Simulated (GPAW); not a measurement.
# Cd2Ag3 in GPAW: relaxation of the atoms with PBEsol+D3(BJ)+ATM

Aim: the relaxation of the atoms of Cd2Ag3 with PBEsol+D3(BJ)+ATM.

Everything below comes from runs of GPAW 26.7.0. Logs are shortened: lines on timing, memory, paths and dates and some standing lists are left out, and cuts for length are marked. The log counts tension as positive stress, the text compression.

## (1) The cell of the first run

The cell holds a slab with vacuum, 5 atoms: a = 3.021 Å, b = 3.021 Å, c = 24.567 Å, α = 90.00°, β = 90.00°, γ = 120.00°.

## (2) Relaxation of the atoms, PBEsol+D3(BJ)+ATM (the (0 0 1) slab of CdAg, cut from the database cell, not relaxed)

File run.py:

```python
import numpy as np
from ase import Atoms
from ase.calculators.mixing import SumCalculator
from ase.constraints import FixAtoms
from ase.io import write
from ase.optimize import FIRE
from dftd3.ase import DFTD3
from gpaw import GPAW, PW, setup_paths

setup_paths.insert(0, '.')

atoms = Atoms(['Ag', 'Cd', 'Ag', 'Cd', 'Ag'],
              cell=[[3.0214094453, 0, 0.0],
                    [-1.5107047225, 2.6166173348, 0.0],
                    [0.0, 0.0, 24.5667783488]],
              scaled_positions=[[0.6666666667, 0.3333333333, 0.3052903353],
                                [0.0, 0.0, 0.4026451677],
                                [0.3333333333, 0.6666666667, 0.5],
                                [0.6666666667, 0.3333333333, 0.5973548323],
                                [0.0, 0.0, 0.6947096647]],
              pbc=True)
atoms.pbc = (True, True, False)
atoms.set_constraint(FixAtoms([0, 1]))

calc = GPAW(mode=PW(450),
            xc='PBEsol',
            kpts={'size': (10, 10, 1), 'gamma': True},
            occupations={'name': 'fermi-dirac', 'width': 0.05},
            nbands=61,
            convergence={'density': 1e-05, 'energy': 1e-05},
            maxiter=150,
            poissonsolver={'dipolelayer': 'xy'},
            symmetry={'extra_ids': [1, 1, 0, 0, 0]},
            txt='gpaw.txt')
atoms.calc = SumCalculator([calc, DFTD3(damping='d3bj', params_tweaks=dict(method='pbesol', atm=True))])
opt = FIRE(atoms, trajectory='relax.traj', logfile='-')
done = opt.run(fmax=0.05, steps=60)
calc.write('gs.gpw')
write('result.traj', atoms)
print('Converged:', done)
print('Cell:', atoms.cell.cellpar().round(4))
print('Volume:', round(atoms.get_volume(), 4))
print(atoms.get_scaled_positions().round(5))

v = calc.get_electrostatic_potential().mean(axis=(0, 1))
z = np.arange(len(v)) * atoms.cell[2, 2] / len(v)
ef = calc.get_fermi_level()
np.savetxt('planar.dat', np.c_[z, v], fmt='%.4f')
below, above = np.interp([1.5, atoms.cell[2, 2] - 1.5], z, v) - ef
print(f'Work functions: bottom {below:.4f} eV, top {above:.4f} eV')
print('Dipole moment:', *calc.get_dipole_moment().round(5), 'e A')
```

Potentials or basis: PAW data sets generated in the run's folder for this functional, pw.

The run is started by

```bash
gpaw-setup -f PBEsol Ag Cd
OMP_NUM_THREADS=1 python run.py
```

gpaw.txt:

```text
__  _  _
 | _ |_)|_||  |
 |__||  | ||/\| - 26.7.0

Input parameters:
  mode=PW(ecut=450.00000000000006),
  convergence={'density': 1e-05, 'energy': 1e-05},
  kpts=MonkhorstPack(size=(10, 10, 1), gamma=True),
  maxiter=150,
  nbands=61,
  occupations=Occupations(name='fermi-dirac', width=0.05),
  poissonsolver=PoissonSolver(dipolelayer='xy'),
  symmetry=Symmetry(extra_ids=array([1, 1, 0, 0, 0])),
  xc=XC(name='PBEsol')

Diagonalizing LCAO Hamiltonian
Converting LCAO to pw mode

       Ag

            Cd

         Ag

       Cd

            Ag

Atoms  # Å, Bohr magnetons
|   | symbol |         x |        y |         z |    initial magnetic moments |
|---|--------|-----------|----------|-----------|-----------------------------|
| 0 |     Ag |  1.510705 | 0.872206 |  7.500000 | ( 0.0000,  0.0000,  0.0000) |
| 1 |     Cd |  0.000000 | 0.000000 |  9.891695 | ( 0.0000,  0.0000,  0.0000) |
| 2 |     Ag | -0.000000 | 1.744412 | 12.283389 | ( 0.0000,  0.0000,  0.0000) |
| 3 |     Cd |  1.510705 | 0.872206 | 14.675084 | ( 0.0000,  0.0000,  0.0000) |
| 4 |     Ag |  0.000000 | 0.000000 | 17.066778 | ( 0.0000,  0.0000,  0.0000) |

Unit cell  # Å
| periodic |         x |        y |         z |   lengths |     angles |
|----------|-----------|----------|-----------|-----------|------------|
|      yes |  3.021409 | 0.000000 |  0.000000 |  3.021409 |  90.000000 |
|      yes | -1.510705 | 2.616617 |  0.000000 |  3.021409 |  90.000000 |
|       no |  0.000000 | 0.000000 | 24.566778 | 24.566778 | 120.000000 |

Number of symmetries: 6
Symmetry operations  # r_c * U_cc + t_c -> r_c
|   | kind |            matrix            |
|---|------|------------------------------|
| 0 |  σ   |  1, 1, 0,  0,-1, 0,  0, 0, 1 |
| 1 |  E   |  1, 0, 0,  0, 1, 0,  0, 0, 1 |
| 2 |  C3  |  0, 1, 0, -1,-1, 0,  0, 0, 1 |
| 3 |  σ   |  0,-1, 0, -1, 0, 0,  0, 0, 1 |
| 4 |  σ   | -1, 0, 0,  1, 1, 0,  0, 0, 1 |
| 5 |  C3  | -1,-1, 0,  1, 0, 0,  0, 0, 1 |

BZ-sampling:
  Number of BZ points: 100
  Number of IBZ points: 14

  Monkhorst-Pack size: [10, 10, 1]
  Monkhorst-Pack shift: [0.05, 0.05, 0.0]

K-points  # in reciprocal-cell coordinates
|     |                                coordinates |     weight |
|-----|--------------------------------------------|------------|
|   0 | (  0.00000000,   0.00000000,   0.00000000) | 0.01000000 |
|   1 | (  0.10000000,   0.00000000,   0.00000000) | 0.06000000 |
|   2 | (  0.20000000,  -0.10000000,   0.00000000) | 0.06000000 |
|   3 | (  0.20000000,   0.00000000,   0.00000000) | 0.06000000 |
|   4 | (  0.30000000,  -0.10000000,   0.00000000) | 0.12000000 |
|   5 | (  0.30000000,   0.00000000,   0.00000000) | 0.06000000 |
|   6 | (  0.40000000,  -0.20000000,   0.00000000) | 0.06000000 |
|   7 | (  0.40000000,  -0.10000000,   0.00000000) | 0.12000000 |
|   8 | (  0.40000000,   0.00000000,   0.00000000) | 0.06000000 |
|   9 | (  0.40000000,   0.30000000,   0.00000000) | 0.06000000 |
| ... |                                            |            |
|  13 | (  0.50000000,   0.50000000,   0.00000000) | 0.03000000 |

Plane wave coefficients: 4244
Cutoff: 450.00000000000006 eV

Spin-components: 1 (collinear spins)
Bands:           61
Projectors:      30
Spin-degeneracy: 2
Datatype:        complex128

Parallelization:
  kpt:    1
  domain: 1
  band:   1

Density:
  Valence electrons: 75.0
  Components: 1
  Grid points: [ 15  15 125]
  Charge: 0.0  # |e|

Potential:
  Grid points: [ 15  15 125]

species:
  Ag:
    name:    Silver
    Z:       47.0
    valence: 17
    core:    30
    charge:  0.0  # [|e|]
    compensation charges:
      type: gauss
      rc: 0.40  # [Å]
      lmax: 2
    cutoffs:
      filter: 2.35  # [Å]
      core: 2.19  # [Å]
    projectors
    | kind |    occ | energy [eV] | rcut [Å] |
    |------|--------|-------------|----------|
    |   5s |  1.000 |      -4.417 |    1.286 |
    |   4p |  6.000 |     -58.524 |    1.328 |
    |   5p |  0.000 |      -0.670 |    1.328 |
    |   4d | 10.000 |      -7.455 |    1.180 |
    |    s |        |      22.795 |    1.286 |
    |    d |        |      19.756 |    1.180 |

    Using partial waves for Ag as LCAO basis

  Cd:
    name:    Cadmium
    Z:       48.0
    valence: 12
    core:    36
    charge:  0.0  # [|e|]
    compensation charges:
      type: gauss
      rc: 0.38  # [Å]
      lmax: 2
    cutoffs:
      filter: 2.12  # [Å]
      core: 2.62  # [Å]
    projectors
    | kind |    occ | energy [eV] | rcut [Å] |
    |------|--------|-------------|----------|
    |   5s |  2.000 |      -5.696 |    1.191 |
    |   5p |  0.000 |      -1.145 |    1.228 |
    |   4d | 10.000 |     -11.735 |    1.164 |
    |    s |        |      21.516 |    1.191 |
    |    p |        |      26.066 |    1.228 |
    |    d |        |      15.476 |    1.164 |

    Using partial waves for Cd as LCAO basis

Reference energy: -737791.523430  # eV

eigensolver:
  PPCG
  Converge bands: occupied
  niter=2

density mixing:
  MSR1-Mixer
  Pratt-step length: 0.05
  Maximum mixing coefficient: 0.75
  Old densities: 10
  SVD Regularization: 0.005
  Good broyden scale: 1.0
  Trust region scale: 1.0
  Backstep threshold: 4.0
  History deletion threshold: 6.0
  Fourier metric: weight=20.0, sigma=0.015

occupation numbers:
  Fermi-Dirac:
    width: 0.0500  # eV

<gpaw.new.pw.poisson.DipoleLayerPWPoissonSolver object>
xc functional:
  name: PBEsol with 2 nearest neighbor stencil

convergence criteria:
- Maximum integral of absolute [dens]ity change: 1e-05 electrons / valence electron
- Maximum [total energy] change in last 3 cyles: 1e-05 eV / valence electron
- Maximum integral of absolute [eigenst]ate change: 4e-08 eV^2 / valence electron
maximum number of iterations: 150

SCF iterations
|iter     | |      energy | eigst |  dens |
|---------|-|-------------|-------|-------|
|iter:   1| |  -12.828132 | -0.31 |       |
|iter:   2| |  -12.670172 | -1.94 | -1.36 |
|iter:   3| |  -22.701177 | -1.02 | -1.39 |
|iter:   4| |  -16.636319 | -0.89 | -1.03 |
|iter:   5| |  -13.467453 | -1.85 | -1.29 |
|iter:   6| |  -16.710292 | -2.00 | -1.61 |
|iter:   7| |  -12.292267 | -2.33 | -1.32 |
|iter:   8| |  -12.025018 | -2.73 | -1.88 |
|iter:   9| |  -12.034396 | -3.44 | -2.18 |
|iter:  10| |  -12.061223 | -3.35 | -2.41 |
|iter:  11| |  -12.025235 | -3.77 | -2.31 |
|iter:  12| |  -12.018156 | -4.41 | -2.59 |
[... 468 lines left out ...]
No gap
No difference between direct/indirect transitions
vacuum-level: 6.065  # V
Workfunctions: 4.591, 4.603 eV (top, bottom)

Forces  # eV/Ang
|       x |        y |        z |
|---------|----------|----------|
| 0.00000 | -0.00000 |  0.19296 |  # Ag   0
| 0.00000 | -0.00000 |  0.05319 |  # Cd   1
| 0.00000 |  0.00000 | -0.01839 |  # Ag   2
| 0.00000 | -0.00000 | -0.06843 |  # Cd   3
| 0.00000 |  0.00000 | -0.16082 |  # Ag   4

       Ag

            Cd

         Ag
[... 295 lines left out ...]
No gap
No difference between direct/indirect transitions
vacuum-level: 6.067  # V
Workfunctions: 4.593, 4.623 eV (top, bottom)

Forces  # eV/Ang
|        x |       y |        z |
|----------|---------|----------|
| -0.00000 | 0.00000 |  0.18577 |  # Ag   0
|  0.00000 | 0.00000 |  0.04427 |  # Cd   1
| -0.00000 | 0.00000 | -0.04943 |  # Ag   2
| -0.00000 | 0.00000 | -0.08415 |  # Cd   3
| -0.00000 | 0.00000 | -0.09882 |  # Ag   4

       Ag

            Cd

         Ag
[... 86 lines left out ...]
No gap
No difference between direct/indirect transitions
vacuum-level: 6.069  # V
Workfunctions: 4.594, 4.632 eV (top, bottom)

Forces  # eV/Ang
|       x |        y |        z |
|---------|----------|----------|
| 0.00000 |  0.00000 |  0.18204 |  # Ag   0
| 0.00000 | -0.00000 |  0.03747 |  # Cd   1
| 0.00000 | -0.00000 | -0.06407 |  # Ag   2
| 0.00000 | -0.00000 | -0.08717 |  # Cd   3
| 0.00000 |  0.00000 | -0.07104 |  # Ag   4

       Ag

            Cd

         Ag
[... 297 lines left out ...]
No gap
No difference between direct/indirect transitions
vacuum-level: 6.076  # V
Workfunctions: 4.609, 4.669 eV (top, bottom)

Forces  # eV/Ang
|        x |       y |        z |
|----------|---------|----------|
| -0.00000 | 0.00000 |  0.17112 |  # Ag   0
| -0.00000 | 0.00000 | -0.01815 |  # Cd   1
|  0.00000 | 0.00000 | -0.11208 |  # Ag   2
|  0.00000 | 0.00000 | -0.06595 |  # Cd   3
| -0.00000 | 0.00000 |  0.02225 |  # Ag   4

       Ag

            Cd

         Ag
[... 88 lines left out ...]
No gap
No difference between direct/indirect transitions
vacuum-level: 6.078  # V
Workfunctions: 4.615, 4.680 eV (top, bottom)

Forces  # eV/Ang
|        x |       y |        z |
|----------|---------|----------|
| -0.00000 | 0.00000 |  0.16841 |  # Ag   0
| -0.00000 | 0.00000 | -0.06202 |  # Cd   1
| -0.00000 | 0.00000 | -0.11633 |  # Ag   2
| -0.00000 | 0.00000 | -0.03949 |  # Cd   3
|  0.00000 | 0.00000 |  0.04800 |  # Ag   4

       Ag

            Cd

         Ag
[... 200 lines left out ...]
Forces  # eV/Ang
|        x |        y |        z |
|----------|----------|----------|
| -0.00000 |  0.00000 |  0.17050 |  # Ag   0
| -0.00000 | -0.00000 | -0.22929 |  # Cd   1
| -0.00000 |  0.00000 | -0.04020 |  # Ag   2
|  0.00000 |  0.00000 |  0.02665 |  # Cd   3
|  0.00000 |  0.00000 |  0.07333 |  # Ag   4

# Writing to gs.gpw (mode='')
```

Wall time 18 min (1 thread of Arm Neoverse V2, shared host); peak memory 0.26 GiB.

Results:

- Free energy: -13.8191 eV
- Energy gained by relaxing: 14.4 meV/atom
- Ionic steps: 15
- Band gap on the k mesh: none (metal or under the smearing width)
- Dispersion energy per atom: -0.353 eV
- Dipole across the slab: 0.00 e·Å
- Work function of the upper face: 4.62 eV
- Work function of the lower face: 4.69 eV

The path:
```tsv
step	energy change (eV)	largest force (eV/Å)
1	0.0000	0.2946
2	-0.0010	0.2935
3	-0.0030	0.2924
4	-0.0058	0.2918
5	-0.0095	0.2903
6	-0.0138	0.2882
7	-0.0186	0.2859
8	-0.0238	0.2832
9	-0.0298	0.2796
10	-0.0364	0.2763
11	-0.0437	0.2731
12	-0.0513	0.2693
13	-0.0590	0.2669
14	-0.0663	0.2672
15	-0.0718	0.2702
```

Final structure:
```yaml
crystal:
  lattice:
    - [3.02141, 0.00000, 0.00000]
    - [-1.51070, 2.61662, 0.00000]
    - [0.00000, 0.00000, 24.56678]
  atoms:
    - { symbol: Ag, position: [0.66667, 0.33333, 0.30529] }
    - { symbol: Cd, position: [0.00000, 0.00000, 0.40265] }
    - { symbol: Ag, position: [0.33333, 0.66667, 0.49594] }
    - { symbol: Cd, position: [0.66667, 0.33333, 0.58855] }
    - { symbol: Ag, position: [0.00000, 0.00000, 0.68166] }
```

Caveat: the cutoff is short for stress and forces, so pressures can be off by a GPa or more; the real-space grid changes only in steps as the cell moves.
